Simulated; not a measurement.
**YbAl3 (Pm-3m): from the listed cell to zero pressure**

Aim: the volume at which the pressure of YbAl3 (Pm-3m) vanishes.

Program: an electronic-structure code. Level of theory: DFT PBE, scalar-relativistic, plane waves, PAW. These are calculated values, not measurements.

**Experimental background.**

Q: What does photoemission show at Γ?
A: ARPES on a 20 nm (001) epitaxial film, grown on MgO buffered with LuAl₃ and Al, finds a small electron pocket whose bottom lies 40 ± 5 meV below the Fermi level at 255 K [1, 2]. On cooling, the chemical potential shifts and the pocket rises, until it is empty at about 21 K [1, 2]. A zero-kelvin calculation is therefore to be compared with the empty pocket, not with the 255 K depth.

Q: How large are the Fermi surface sheets?
A: Areas from ARPES on the film, converted to oscillation frequencies, give about (1.0 ± 0.2) × 10⁸ Oe for the large sheet centred at (π, π), and (3.5 ± 1) × 10⁷ Oe for a sheet centred at M, seen with 40.8 eV photons [1, 2]. Earlier quantum oscillation work, quoted in the same study, gives 6.51 × 10⁷ Oe as the highest frequency along (100), and 4.55 × 10⁷ Oe for the β pocket [1, 2].

Q: Do the two methods agree?
A: For the β pocket they agree roughly. For the large sheet the ARPES value is higher; the study suggests that the oscillations may come from a closed orbit at another k_z, while the contour at k_z = 0 may be open [1, 2].

Q: Where are the phonon peaks?
A: Inelastic neutron scattering on co-aligned flux-grown crystals, averaged over crystal orientation, shows peaks near 14 and 22 meV at 5 K, assigned to the acoustic van Hove singularity and the intermediate optic branch [3]. A further phonon peak appears at 32 meV at large Q [3]. These energies belong beside a calculated Q-averaged spectrum, not zone-centre modes.

Q: How heavy are the carriers?
A: Values quoted from earlier work are of order 20 mₑ for de Haas–van Alphen orbits and 40 mJ/mol·K² for the electronic specific heat coefficient [3].

Sources

[1] "Lifshitz transition from valence fluctuations in YbAl3" (2017, arXiv:1710.07651)
[2] "Lifshitz transition from valence fluctuations in YbAl3" (2017, doi:10.1038/s41467-017-00946-1)
[3] "Phonons, Q-dependent Kondo spin fluctuations, and 4$\textit{f}$/phonon resonance in YbAl$_3$" (2020, arXiv:2007.01373)

This is context; the session makes no direct comparison.

## Step 1: The starting structure

Symmetry: Pm-3m, No. 221, cubic system. Conventional cell: a = 4.292 Å, b = 4.292 Å, c = 4.292 Å, α = 90.00°, β = 90.00°, γ = 90.00°. Yb (site symmetry m-3m) is surrounded by 12 Al at 3.03 Å. Al (site symmetry 4/mmm) has 4 Yb at 3.03 Å and 8 Al at 3.03 Å as nearest neighbours.

Structure file:

```cif
data_structure
_symmetry_space_group_name_H-M 'P 1'
_symmetry_Int_Tables_number 1
_cell_length_a 4.2921
_cell_length_b 4.2921
_cell_length_c 4.2921
_cell_angle_alpha 90.000
_cell_angle_beta 90.000
_cell_angle_gamma 90.000
_cell_volume 79.07
loop_
_atom_site_label
_atom_site_type_symbol
_atom_site_fract_x
_atom_site_fract_y
_atom_site_fract_z
_atom_site_occupancy
Yb1 Yb 0.00000 0.00000 0.00000 1
Al1 Al 0.00000 0.50000 0.50000 1
Al2 Al 0.50000 0.50000 0.00000 1
Al3 Al 0.50000 0.00000 0.50000 1
```

## Step 2: First run, at the start cell

input.yaml

```yaml
crystal:
  lattice:
    - [4.2921, 0.0, 0.0]
    - [0.0, 4.2921, 0.0]
    - [0.0, 0.0, 4.2921]
  atoms:
    - { symbol: Yb, position: [0.0, 0.0, 0.0] }
    - { symbol: Al, position: [0.0, 0.5, 0.5] }
    - { symbol: Al, position: [0.5, 0.5, 0.0] }
    - { symbol: Al, position: [0.5, 0.0, 0.5] }
basis:
  ecutwfc: 420
  ecutrho_ratio: 4
kpoints:
  mp_grid: { grid: [10, 10, 10] }
hamiltonian:
  xc: pbe
scf:
  occupations: { method: gaussian, width: 0.05 }
output:
  forces: true
  stress: true
  eigenvalues: true
```

Started as:

```sh
> dft run input.yaml --threads 2 --pin off --max-ram 5120MiB --backend cpu --events-out ev --progress --plain --runs-dir out
```

The log of the run, shortened:

```text
Warning: RAYON_NUM_THREADS=2 ignored (pool sized by the plan → 2); use --threads N
[...]
Pseudopotentials: kind: paw
Pseudopotential: Yb, paw, valence charge 24, recommended cutoff 420 eV (normal), Yb.paw
Pseudopotential: Al, paw, valence charge 3, recommended cutoff 420 eV (normal), Al.paw
Functional definition: PBE
[...]
Crystal: 4 atoms, lattice volume = 79.070 Å³
Basis set: ecut = 420 eV, 1551 PW (Γ), exchange–correlation on 60×60×60 points (8 copies of the dense FFT grid, shifted against one another)
Bands: 21, of which v1, the nominal top of the filled ones, is band 17 counted from 1 (16 counted from 0)
Symmetry: 48 space group operations
Space group: Pm-3m (ITA 221), of the structure as read, at distance tolerance 4.3e-5 Å
k-points: 56 of 1000
[...]
SCF iter   1: F=—  HF=-15408.846754 eV  |F-HF|=—  |Δ(HF+E_count)|=         —  Δρ=1.08e-2  dr2=9.15e-2  ethr=1.77e-3  ⟨swp⟩=6.8  Hψ=6551  notcnv=0
[...]
SCF iter   9: F=-15408.840167 eV  HF=-15408.840167 eV  |F-HF|=1.98e-10  |Δ(HF+E_count)|=   1.82e-8  Δρ=4.87e-7  dr2=1.88e-10  ethr=5.38e-11  ⟨swp⟩=5.3  Hψ=4764  notcnv=0
[...]
SCF converged after 9 iterations
Free energy (F): -15408.840167 eV
[...]
E sigma→0 (E₀):  -15408.838274 eV
Entropy (-TS):   -0.003786 eV (-0.946 meV/atom)
Fermi energy:    9.418407 eV
[...]
--- Forces (eV/Å), atoms counted from 1 ---
  atom   1  Yb     0.00000000    -0.00000000     0.00000000
  atom   2  Al     0.00000000    -0.00000000     0.00000000
  atom   3  Al     0.00000000    -0.00000000     0.00000000
  atom   4  Al    -0.00000000    -0.00000000    -0.00000000
[...]
--- Stress (GPa, compression-positive) ---
       -2.928317       0.000000       0.000000
        0.000000      -2.928317       0.000000
        0.000000       0.000000      -2.928317
  P = ⅓ Tr σ = -2.9283 GPa (-29.283 kbar)
--- Band table (eV; the first three rows and the last of 56) ---
  k-point 0: bands = ["-41.6797", "-13.9857", "-13.9857", "-13.9857", "0.3648", "7.1162", "7.1162", "8.0929", "8.0929", "8.0929", "8.9431", "8.9431", "8.9431", "9.0088", "9.2084", "9.2084", "9.2084", "11.0814", "12.2107", "12.2107", "12.2107"]
[...]
```

It took 2.7 s on 2 threads of Arm Neoverse V2, shared host; peak memory 0.38 GiB.

Result: volume 19.767 Å³/atom, pressure -2.93 GPa, metallic.

## Step 3: Next volume, run 2

Edit input.yaml of step 2 so:

```diff
@@ -2,5 +2,5 @@
   lattice:
-    - [4.2921, 0.0, 0.0]
-    - [0.0, 4.2921, 0.0]
-    - [0.0, 0.0, 4.2921]
+    - [4.2639859617, 0.0, 0.0]
+    - [0.0, 4.2639859617, 0.0]
+    - [0.0, 0.0, 4.2639859617]
   atoms:
```

Started as:

```sh
> dft run input.yaml --threads 2 --pin off --max-ram 5120MiB --backend cpu --events-out ev --progress --plain --runs-dir out
```

The log of the run, shortened:

```text
Warning: RAYON_NUM_THREADS=2 ignored (pool sized by the plan → 2); use --threads N
[...]
[... 4 set-up lines as earlier in the session ...]
[...]
Crystal: 4 atoms, lattice volume = 77.526 Å³
Basis set: ecut = 420 eV, 1503 PW (Γ), exchange–correlation on 60×60×60 points (8 copies of the dense FFT grid, shifted against one another)
Bands: 21, of which v1, the nominal top of the filled ones, is band 17 counted from 1 (16 counted from 0)
[... 2 set-up lines as earlier in the session ...]
k-points: 56 of 1000
[...]
SCF iter   1: F=—  HF=-15408.870105 eV  |F-HF|=—  |Δ(HF+E_count)|=         —  Δρ=1.11e-2  dr2=9.44e-2  ethr=1.77e-3  ⟨swp⟩=7.0  Hψ=6611  notcnv=0
[...]
SCF converged after 9 iterations
Free energy (F): -15408.862886 eV
[...]
E sigma→0 (E₀):  -15408.861030 eV
Entropy (-TS):   -0.003712 eV (-0.928 meV/atom)
Fermi energy:    9.646401 eV
[...]
--- Forces (eV/Å), atoms counted from 1 ---
  atom   1  Yb    -0.00000000     0.00000000     0.00000000
  atom   2  Al     0.00000000     0.00000000    -0.00000000
  atom   3  Al     0.00000000     0.00000000     0.00000000
  atom   4  Al     0.00000000    -0.00000000     0.00000000
[...]
--- Stress (GPa, compression-positive) ---
       -1.765844      -0.000000       0.000000
        0.000000      -1.765844       0.000000
        0.000000      -0.000000      -1.765844
  P = ⅓ Tr σ = -1.7658 GPa (-17.658 kbar)
--- Band table (eV; the first three rows and the last of 56) ---
  k-point 0: bands = ["-41.4314", "-13.7395", "-13.7395", "-13.7395", "0.4997", "7.3311", "7.3311", "8.3113", "8.3113", "8.3113", "9.1644", "9.1644", "9.1644", "9.2323", "9.4413", "9.4413", "9.4413", "11.3140", "12.4354", "12.4354", "12.4354"]
[...]
```

Wall time 2.7 s (2 threads of Arm Neoverse V2, shared host); peak memory 0.37 GiB.

In short: volume 19.381 Å³/atom, pressure -1.77 GPa, no gap.

## Step 4: Volume adjusted, run 3

Edit input.yaml of step 3 so:

```diff
@@ -2,5 +2,5 @@
   lattice:
-    - [4.2639859617, 0.0, 0.0]
-    - [0.0, 4.2639859617, 0.0]
-    - [0.0, 0.0, 4.2639859617]
+    - [4.2258454182, 0.0, 0.0]
+    - [0.0, 4.2258454182, 0.0]
+    - [0.0, 0.0, 4.2258454182]
   atoms:
```

Started as:

```sh
> dft run input.yaml --threads 2 --pin off --max-ram 5120MiB --backend cpu --events-out ev --progress --plain --runs-dir out
```

The log of the run, shortened:

```text
Warning: RAYON_NUM_THREADS=2 ignored (pool sized by the plan → 2); use --threads N
[...]
[... 4 set-up lines as earlier in the session ...]
[...]
Crystal: 4 atoms, lattice volume = 75.464 Å³
Basis set: ecut = 420 eV, 1419 PW (Γ), exchange–correlation on 60×60×60 points (8 copies of the dense FFT grid, shifted against one another)
Bands: 21, of which v1, the nominal top of the filled ones, is band 17 counted from 1 (16 counted from 0)
[... 1 set-up line as earlier in the session ...]
Space group: Pm-3m (ITA 221), of the structure as read, at distance tolerance 4.2e-5 Å
k-points: 56 of 1000
[...]
SCF iter   1: F=—  HF=-15408.882156 eV  |F-HF|=—  |Δ(HF+E_count)|=         —  Δρ=1.15e-2  dr2=9.65e-2  ethr=1.77e-3  ⟨swp⟩=7.1  Hψ=6654  notcnv=0
[...]
SCF converged after 8 iterations
Free energy (F): -15408.874501 eV
[...]
E sigma→0 (E₀):  -15408.872685 eV
Entropy (-TS):   -0.003632 eV (-0.908 meV/atom)
Fermi energy:    9.964080 eV
[...]
--- Forces (eV/Å), atoms counted from 1 ---
  atom   1  Yb    -0.00000000     0.00000000     0.00000000
  atom   2  Al     0.00000000     0.00000000     0.00000000
  atom   3  Al     0.00000000    -0.00000000     0.00000000
  atom   4  Al     0.00000000    -0.00000000    -0.00000000
[...]
--- Stress (GPa, compression-positive) ---
        0.003698       0.000000       0.000000
       -0.000000       0.003698       0.000000
        0.000000      -0.000000       0.003698
  P = ⅓ Tr σ = 0.0037 GPa (0.037 kbar)
--- Band table (eV; the first three rows and the last of 56) ---
  k-point 0: bands = ["-41.0867", "-13.3982", "-13.3982", "-13.3982", "0.6892", "7.6284", "7.6284", "8.6169", "8.6169", "8.6169", "9.4720", "9.4720", "9.4720", "9.5429", "9.7661", "9.7661", "9.7661", "11.6375", "12.7478", "12.7478", "12.7478"]
[...]
```

Wall time 2.6 s (2 threads of Arm Neoverse V2, shared host); peak memory 0.37 GiB.

In short: volume 18.866 Å³/atom, pressure 0.00 GPa, metallic.

## Step 5: The runs together

| run | functional | volume (Å³/atom) | pressure (GPa) | energy from the first of its functional (meV/atom) | k mesh |
| --- | --- | --- | --- | --- | --- |
| 1 | PBE | 19.767 | -2.93 | 0.0 | 10×10×10 |
| 2 | PBE | 19.381 | -1.77 | -5.7 | 10×10×10 |
| 3 | PBE | 18.866 | 0.00 | -8.6 | 10×10×10 |

## Step 6: Summary of results

| quantity | value |
| --- | --- |
| volume | 18.866 Å³/atom |
| pressure | 0.00 GPa |
| conventional cell | a = 4.226 Å, b = 4.226 Å, c = 4.226 Å, α = 90.00°, β = 90.00°, γ = 90.00° |
| gap on the mesh | none (metal) |

What this shows: The volume went from 19.77 to 18.87 Å³/atom (-4.6 %), where 0.00 GPa is left. Spin polarisation wasn't allowed in this run. No U acts on the 4f shell, so its levels can lie too near the Fermi level. Spin–orbit coupling is left out, though the cell holds Yb; it splits the 4f levels.
